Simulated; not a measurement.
Relaxation of a periodic cell of 17 atoms, Mg8FeO8 (host MgO, host structure Fm-3m, interstitial Fe), to a largest force component of 0.03 eV/Å in at most 60 steps.

Computed with an electronic-structure code, DFT PBE-D3(BJ), scalar-relativistic, plane waves, PAW. Settings: PAW set soft_1, cutoff 420 eV, k mesh 2x2x2, gaussian smearing 0.02 eV, spin collinear.

```xyz
17
Lattice="0.0000 3.8760 3.8760 3.8760 0.0000 3.8760 3.8760 3.8760 0.0000" Properties=species:S:1:pos:R:3
Mg 0.000 0.000 0.000
O 1.938 1.938 1.938
Mg 1.938 1.938 0.000
O 3.876 3.876 1.938
Mg 1.938 0.000 1.938
O 3.876 1.938 3.876
Mg 3.876 1.938 1.938
O 5.814 3.876 3.876
Mg 0.000 1.938 1.938
O 1.938 3.876 3.876
Mg 1.938 3.876 1.938
O 3.876 5.814 3.876
Mg 1.938 1.938 3.876
O 3.876 3.876 5.814
Mg 3.876 3.876 3.876
O 5.814 5.814 5.814
Fe 2.898 2.909 0.981
```

Task: Where does it end, and by what steps?

Result: The run converged. No Hubbard correction was used and the magnetic state wasn't searched. Limits of this set-up: coarse k mesh. After 16 steps the energy has fallen by 9.365 eV; Fe17 moved furthest, 0.87 Å. The start is strongly strained (largest force component 8 eV/Å), so its close contacts needn't be bonds. Parted: O2–Mg3, O2–Mg7, O2–Mg11. Joined: O2–Mg15.

```json
{"step": "0", "energy less start (eV)": "0.0000", "largest force component (eV/Å)": "8.095", "accepted": "yes"}
{"step": "1", "energy less start (eV)": "-5.5577", "largest force component (eV/Å)": "4.566", "accepted": "yes"}
{"step": "2", "energy less start (eV)": "-8.4759", "largest force component (eV/Å)": "0.553", "accepted": "yes"}
{"step": "3", "energy less start (eV)": "-8.5118", "largest force component (eV/Å)": "0.667", "accepted": "yes"}
{"step": "4", "energy less start (eV)": "-8.5562", "largest force component (eV/Å)": "0.696", "accepted": "yes"}
{"step": "5", "energy less start (eV)": "-8.5083", "largest force component (eV/Å)": "1.891", "accepted": "no"}
{"step": "6", "energy less start (eV)": "-8.6992", "largest force component (eV/Å)": "1.069", "accepted": "yes"}
{"step": "7", "energy less start (eV)": "-8.8567", "largest force component (eV/Å)": "0.961", "accepted": "yes"}
{"step": "8", "energy less start (eV)": "-9.1830", "largest force component (eV/Å)": "0.305", "accepted": "yes"}
{"step": "9", "energy less start (eV)": "-9.2745", "largest force component (eV/Å)": "0.290", "accepted": "yes"}
{"step": "10", "energy less start (eV)": "-9.2690", "largest force component (eV/Å)": "0.945", "accepted": "no"}
{"step": "11", "energy less start (eV)": "-9.2977", "largest force component (eV/Å)": "0.246", "accepted": "yes"}
{"step": "12", "energy less start (eV)": "-9.3196", "largest force component (eV/Å)": "0.124", "accepted": "yes"}
{"step": "13", "energy less start (eV)": "-9.3454", "largest force component (eV/Å)": "0.163", "accepted": "yes"}
{"step": "14", "energy less start (eV)": "-9.3406", "largest force component (eV/Å)": "0.591", "accepted": "no"}
{"step": "15", "energy less start (eV)": "-9.3632", "largest force component (eV/Å)": "0.041", "accepted": "yes"}
{"step": "16", "energy less start (eV)": "-9.3647", "largest force component (eV/Å)": "0.008", "accepted": "yes"}
```

```xyz
17
Lattice="0.0000 3.8760 3.8760 3.8760 0.0000 3.8760 3.8760 3.8760 0.0000" Properties=species:S:1:pos:R:3
Mg 0.038 0.038 -0.037
O 1.453 1.453 2.424
Mg 1.927 1.927 -0.292
O 3.827 3.828 1.851
Mg 2.064 0.006 1.812
O 3.944 1.984 3.809
Mg 4.168 1.927 1.949
O 5.901 3.828 3.925
Mg 0.006 2.064 1.812
O 1.983 3.944 3.809
Mg 1.927 4.169 1.949
O 3.827 5.902 3.925
Mg 2.064 2.064 3.871
O 3.944 3.944 5.769
Mg 3.997 3.998 3.755
O 5.943 5.944 5.685
Fe 2.399 2.399 1.477
```

Whether the end is a true minimum wasn't checked by a vibrational analysis.

Run time: 87 s on 2 threads of Intel(R) Xeon(R) Platinum 8259CL CPU @ 2.50GHz (Skylake/Cascade Lake) (shared host), peak memory 0.54 GiB.
